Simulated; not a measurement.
# ZrB2: a listed cell, distorted in several ways, part 2 of 2

A set of self-consistent runs on ZrB2 under moves of single atoms, further strains and shifts, other functionals, to map its energy surface near the listed cell.

DFT PBE, scalar-relativistic, plane waves, PAW. Earlier steps stand in the parts before.

## 6. Functional and cell changed: r2SCAN

The change: strain xx, yy, zz, yz, xz, xy = -1.0, -1.0, +5.0, +0.0, +0.0, +0.0 %.

The input, input.yaml:

```yaml
crystal:
  lattice:
    - [3.1342676772, 0.0, 0.0]
    - [-1.5671338386, 2.7143554308, 0.0]
    - [0.0, 0.0, 3.6970208]
  atoms:
    - { symbol: Zr, position: [0.0, 0.0, 0.0] }
    - { symbol: B, position: [0.3333333333, 0.6666666667, 0.5] }
    - { symbol: B, position: [0.6666666667, 0.3333333333, 0.5] }
basis:
  ecutwfc: 500
kpoints:
  mp_grid: { grid: [15, 15, 12] }
hamiltonian:
  xc: r2scan
scf:
  occupations: { method: gaussian, width: 0.1 }
output:
  forces: true
  stress: true
  eigenvalues: true
```

Launch:

```bash
> dft run input.yaml --threads 1 --pin off --max-ram 1331MiB --backend cpu --events-out ev --progress --plain --runs-dir out
```

The log of the run, shortened:

```text
Warning: RAYON_NUM_THREADS=1 ignored (pool sized by the plan → 1); use --threads N
[...]
Pseudopotentials: kind: paw
Pseudopotential: Zr, paw, valence charge 12, recommended cutoff 500 eV (meta_gga), Zr.paw
Pseudopotential: B, paw, valence charge 3, recommended cutoff 500 eV (meta_gga), B.paw
Functional definition: r2SCAN
[...]
Crystal: 3 atoms, lattice volume = 31.452 Å³
Basis set: ecut = 500 eV, 793 PW (Γ), exchange–correlation on 96×96×108 points (64 copies of the dense FFT grid, shifted against one another)
Bands: 13, of which v1, the nominal top of the filled ones, is band 9 counted from 1 (8 counted from 0)
Symmetry: 24 space group operations
Space group: P6/mmm (ITA 191), of the structure as read, at distance tolerance 3.2e-5 Å
k-points: 189 of 2700
[...]
SCF iter   1: F=—  HF=-4511.199145 eV  |F-HF|=—  |Δ(HF+E_count)|=         —  Δρ=6.30e-3  dr2=8.13e-3  dr2_τ=2.36e-1  ethr=1.77e-3  ⟨swp⟩=5.2  Hψ=12947  notcnv=0
[...]
SCF iter   6: F=-4511.272356 eV  HF=-4511.272356 eV  |F-HF|=4.38e-8  |Δ(HF+E_count)|=   3.33e-6  Δρ=1.57e-5  dr2=6.52e-8  dr2_τ=7.54e-9  ethr=5.56e-10  ⟨swp⟩=4.0  Hψ=11655  notcnv=0
[...]
SCF converged after 6 iterations
Free energy (F): -4511.272356 eV
[...]
E sigma→0 (E₀):  -4511.271998 eV
Entropy (-TS):   -0.000715 eV (-0.238 meV/atom)
Fermi energy:    15.491182 eV
[...]
--- Forces (eV/Å), atoms counted from 1 ---
  atom   1  Zr    -0.00000000    -0.00000000     0.00000000
  atom   2  B      0.00000000    -0.00000000    -0.00000000
  atom   3  B      0.00000000     0.00000000     0.00000000
[...]
--- Stress (GPa, compression-positive) ---
        2.135002       0.000000      -0.000000
        0.000000       2.135002      -0.000000
       -0.000000      -0.000000     -14.572531
  P = ⅓ Tr σ = -3.4342 GPa (-34.342 kbar)
--- Band table (eV; the first three rows and the last of 189) ---
  k-point 0: bands = ["-35.0488", "-12.5509", "-11.9017", "-11.9017", "1.9467", "12.4768", "12.7052", "13.2027", "13.2027", "19.0972", "19.0972", "19.3872", "19.3872"]
[...]
```

Wall time 18 s (1 thread of an x86-64 CPU, shared host); peak memory 0.47 GiB.

## 7. A change within a subgroup

The change: strain xx, yy, zz, yz, xz, xy = -1.8, -1.0, +7.6, +0.0, +0.0, -0.6 %; atoms moved by 0.03 Å root mean square, at most 0.04 Å.

The input, input.yaml:

```yaml
crystal:
  lattice:
    - [3.1094224286, -0.0203509489, 0.0]
    - [-1.5723356531, 2.7233796977, 0.0]
    - [0.0, 0.0, 3.788048]
  atoms:
    - { symbol: Zr, position: [0.0059594569, 0.0029797284, 0.0] }
    - { symbol: B, position: [0.3427251107, 0.6713625554, 0.5] }
    - { symbol: B, position: [0.6513154324, 0.3256577161, 0.5] }
basis:
  ecutwfc: 420
kpoints:
  mp_grid: { grid: [14, 14, 10] }
hamiltonian:
  xc: pbe
scf:
  occupations: { method: gaussian, width: 0.1 }
output:
  forces: true
  stress: true
  eigenvalues: true
```

Launch:

```bash
> dft run input.yaml --threads 1 --pin off --max-ram 1331MiB --backend cpu --events-out ev --progress --plain --runs-dir out
```

The log of the run, shortened:

```text
Warning: the atoms were moved onto the symmetric positions of the space group found under crystal.symmetry.tolerance 1.0e-5 (fractional; no operation is sought that the atoms, as they stand in a round, miss by more than twice it, and no atom is moved by as much as it), and the run uses [...]
Warning: RAYON_NUM_THREADS=1 ignored (pool sized by the plan → 1); use --threads N
[...]
[... 4 set-up lines as earlier in the session ...]
[...]
Crystal: 3 atoms, lattice volume = 31.957 Å³
Basis set: ecut = 420 eV, 613 PW (Γ), exchange–correlation on 48×48×54 points (8 copies of the dense FFT grid, shifted against one another)
Bands: 13, of which v1, the nominal top of the filled ones, is band 9 counted from 1 (8 counted from 0)
Symmetry: 4 space group operations
Space group: Amm2 (ITA 38), of the structure as read, at distance tolerance 3.2e-5 Å
k-points: 342 of 1960 (time reversal used)
[...]
SCF iter   1: F=—  HF=-4498.522874 eV  |F-HF|=—  |Δ(HF+E_count)|=         —  Δρ=1.50e-3  dr2=4.11e-4  ethr=1.77e-3  ⟨swp⟩=4.7  Hψ=21329  notcnv=0
[...]
SCF iter   6: F=-4498.522904 eV  HF=-4498.522904 eV  |F-HF|=3.75e-9  |Δ(HF+E_count)|=   4.79e-9  Δρ=4.85e-6  dr2=5.39e-9  ethr=3.01e-10  ⟨swp⟩=2.1  Hψ=14575  notcnv=0
[...]
SCF converged after 6 iterations
Free energy (F): -4498.522904 eV
[...]
E sigma→0 (E₀):  -4498.522361 eV
Entropy (-TS):   -0.001086 eV (-0.362 meV/atom)
Fermi energy:    15.056362 eV
[...]
--- Forces (eV/Å), atoms counted from 1 ---
  atom   1  Zr    -0.22910149    -0.13227181    -0.00000000
  atom   2  B     -0.59960125    -0.34617995     0.00000000
  atom   3  B      0.82870005     0.47845022    -0.00000000
[...]
--- Stress (GPa, compression-positive) ---
        4.591840       3.248029      -0.000000
        3.248029       0.841339      -0.000000
       -0.000000      -0.000000     -22.289487
  P = ⅓ Tr σ = -5.6188 GPa (-56.188 kbar)
--- Band table (eV; the first three rows and the last of 342) ---
  k-point 0: bands = ["-33.7398", "-11.9359", "-11.2872", "-11.2773", "2.5218", "12.1759", "12.3439", "12.8336", "13.5401", "18.2473", "18.4517", "18.4860", "18.7722"]
[...]
```

Wall time 24 s (1 thread, shared host); peak memory 0.49 GiB.

Sizes of the forces (eV/Å): Zr1 0.26, B2 0.69, B3 0.96.

## 8. A single atom displaced

The change: atom 1 (Zr) moved by 0.09 Å.

The input, input.yaml:

```yaml
crystal:
  lattice:
    - [3.1649998255, 0.0, 0.0]
    - [-1.5824999128, 2.7409702519, 0.0]
    - [0.0, 0.0, 3.52]
  atoms:
    - { symbol: Zr, position: [0.0, 0.0, 0.0255681818] }
    - { symbol: B, position: [0.3333333333, 0.6666666667, 0.5] }
    - { symbol: B, position: [0.6666666667, 0.3333333333, 0.5] }
basis:
  ecutwfc: 420
kpoints:
  mp_grid: { grid: [15, 15, 10] }
hamiltonian:
  xc: pbe
scf:
  occupations: { method: gaussian, width: 0.1 }
output:
  forces: true
  stress: true
  eigenvalues: true
```

Launch:

```bash
> dft run input.yaml --threads 1 --pin off --max-ram 1331MiB --backend cpu --events-out ev --progress --plain --runs-dir out
```

The log of the run, shortened:

```text
Warning: RAYON_NUM_THREADS=1 ignored (pool sized by the plan → 1); use --threads N
[...]
[... 4 set-up lines as earlier in the session ...]
[...]
Crystal: 3 atoms, lattice volume = 30.537 Å³
Basis set: ecut = 420 eV, 563 PW (Γ), exchange–correlation on 48×48×48 points (8 copies of the dense FFT grid, shifted against one another)
Bands: 13, of which v1, the nominal top of the filled ones, is band 9 counted from 1 (8 counted from 0)
[... 2 set-up lines as earlier in the session ...]
k-points: 162 of 2250 (time reversal used)
[...]
SCF iter   1: F=—  HF=-4498.662148 eV  |F-HF|=—  |Δ(HF+E_count)|=         —  Δρ=1.72e-3  dr2=8.91e-4  ethr=1.77e-3  ⟨swp⟩=4.8  Hψ=10326  notcnv=0
[...]
SCF iter   6: F=-4498.661982 eV  HF=-4498.661982 eV  |F-HF|=9.80e-10  |Δ(HF+E_count)|=   1.16e-8  Δρ=2.66e-6  dr2=1.58e-9  ethr=3.18e-10  ⟨swp⟩=2.0  Hψ=7424  notcnv=0
[...]
SCF converged after 6 iterations
Free energy (F): -4498.661982 eV
[...]
E sigma→0 (E₀):  -4498.661666 eV
Entropy (-TS):   -0.000633 eV (-0.211 meV/atom)
Fermi energy:    15.885558 eV
[...]
--- Forces (eV/Å), atoms counted from 1 ---
  atom   1  Zr    -0.00000000     0.00000000    -1.32177802
  atom   2  B      0.00000000    -0.00000000     0.66088904
  atom   3  B      0.00000000     0.00000000     0.66088904
[...]
--- Stress (GPa, compression-positive) ---
        2.878115       0.000000       0.000000
        0.000000       2.878115      -0.000000
        0.000000      -0.000000       4.176854
  P = ⅓ Tr σ = 3.3110 GPa (33.110 kbar)
--- Band table (eV; the first three rows and the last of 162) ---
  k-point 0: bands = ["-32.6857", "-10.8861", "-10.3199", "-10.3199", "3.1536", "12.9349", "13.2078", "13.2078", "13.9888", "19.2062", "19.2062", "20.1639", "20.1639"]
[...]
```

Wall time 11 s (1 thread of an x86-64 CPU, shared host); peak memory 0.39 GiB.

## 9. A change within a subgroup

Against the listed cell: strain xx, yy, zz, yz, xz, xy = +3.0, +4.7, +3.4, +0.0, +0.0, -0.6 %; atoms moved by 0.15 Å root mean square, at most 0.18 Å.

The input, input.yaml:

```yaml
crystal:
  lattice:
    - [3.2602663202, -0.018926699, 0.0]
    - [-1.6465241623, 2.8791495644, 0.0]
    - [0.0, 0.0, 3.6390464]
  atoms:
    - { symbol: Zr, position: [0.0507715834, 0.0594926095, 0.0] }
    - { symbol: B, position: [0.2956304528, 0.6613063951, 0.5] }
    - { symbol: B, position: [0.6535979638, 0.2792009954, 0.5] }
basis:
  ecutwfc: 420
kpoints:
  mp_grid: { grid: [14, 14, 10] }
hamiltonian:
  xc: pbe
scf:
  occupations: { method: gaussian, width: 0.1 }
output:
  forces: true
  stress: true
  eigenvalues: true
  populations: true
```

Launch:

```bash
> dft run input.yaml --threads 1 --pin off --max-ram 1331MiB --backend cpu --events-out ev --progress --plain --runs-dir out
```

The log of the run, shortened:

```text
Warning: RAYON_NUM_THREADS=1 ignored (pool sized by the plan → 1); use --threads N
[...]
[... 4 set-up lines as earlier in the session ...]
[...]
Crystal: 3 atoms, lattice volume = 34.046 Å³
Basis set: ecut = 420 eV, 677 PW (Γ), exchange–correlation on 48×48×50 points (8 copies of the dense FFT grid, shifted against one another)
Bands: 13, of which v1, the nominal top of the filled ones, is band 9 counted from 1 (8 counted from 0)
[... 1 set-up line as earlier in the session ...]
Space group: Pm (ITA 6), of the structure as read, at distance tolerance 3.2e-5 Å
k-points: 600 of 1960 (time reversal used)
[...]
SCF iter   1: F=—  HF=-4498.017117 eV  |F-HF|=—  |Δ(HF+E_count)|=         —  Δρ=2.66e-3  dr2=3.05e-3  ethr=1.77e-3  ⟨swp⟩=4.6  Hψ=37485  notcnv=0
[...]
SCF converged after 7 iterations
Free energy (F): -4498.016594 eV
[...]
E sigma→0 (E₀):  -4498.015908 eV
Entropy (-TS):   -0.001372 eV (-0.457 meV/atom)
Fermi energy:    14.114747 eV
[...]
--- Forces (eV/Å), atoms counted from 1 ---
  atom   1  Zr    -0.93340291    -2.12887883     0.00000000
  atom   2  B      1.26320623     0.14589765     0.00000000
  atom   3  B     -0.32980737     1.98297249     0.00000000
[...]
--- Stress (GPa, compression-positive) ---
      -11.314011      -0.696158       0.000000
       -0.696158     -19.647061       0.000000
        0.000000       0.000000     -10.504050
  P = ⅓ Tr σ = -13.8217 GPa (-138.217 kbar)
--- Band table (eV; the first three rows and the last of 600) ---
  k-point 0: bands = ["-34.7528", "-12.9010", "-12.5051", "-12.4524", "1.9247", "11.0787", "11.7401", "11.8070", "12.5527", "15.9636", "16.9222", "17.1199", "17.2481"]
[...]
--- Löwdin populations: 3 sites ---
  site symbol       q [e]
     0     Zr     11.2222
     1      B      3.3678
     2      B      3.3746
  spilling = 0.001970 (of n_electrons = 18.000000)
```

Run time: 63 s. Hardware: 1 thread of an x86-64 CPU, shared host; peak memory 0.61 GiB.

Per atom:

| atom | Löwdin electrons |
| --- | --- |
| Zr1 | 11.22 |
| B2 | 3.37 |
| B3 | 3.37 |

Sizes of the forces (eV/Å): Zr1 2.32, B2 1.27, B3 2.01.

## 10. All points side by side

This closing draws on all 2 parts.

```
step                                  case  energy (meV/atom)  pressure (GPa)  largest force (eV/Å)  gap on the mesh (eV)
   2        a distortion of lower symmetry               +0.0            25.8                  3.45                  0.00
   3            a change within a subgroup             +96.6*            26.8                  5.72                  0.00
   4  a distortion that keeps the symmetry            -188.5*            15.3                  0.00                  0.00
   5            a change within a subgroup             +99.7*            11.9                  3.72                  0.00
   6   functional and cell changed: r2SCAN                n/a            -3.4                  0.00                  0.00
   7            a change within a subgroup            -150.7*            -5.6                  0.96                  0.00
   8               a single atom displaced             -197.1             3.3                  1.32                  0.00
   9            a change within a subgroup             +18.1*           -13.8                  2.32                  0.00
```

Energies are counted from step 2, with the smearing taken to zero; a star marks another k mesh, which can shift energies by itself, so starred rows don't rank against the others. Other atoms or functionals have another zero of energy (n/a). A gap of 0.00 means none on the mesh at this level.

In words: Among the distorted cells of the listed formula and level the largest force, 5.72 eV/Å, acts on Zr1 in step 3. The distorted cells of the listed formula and level show no gap on the mesh.
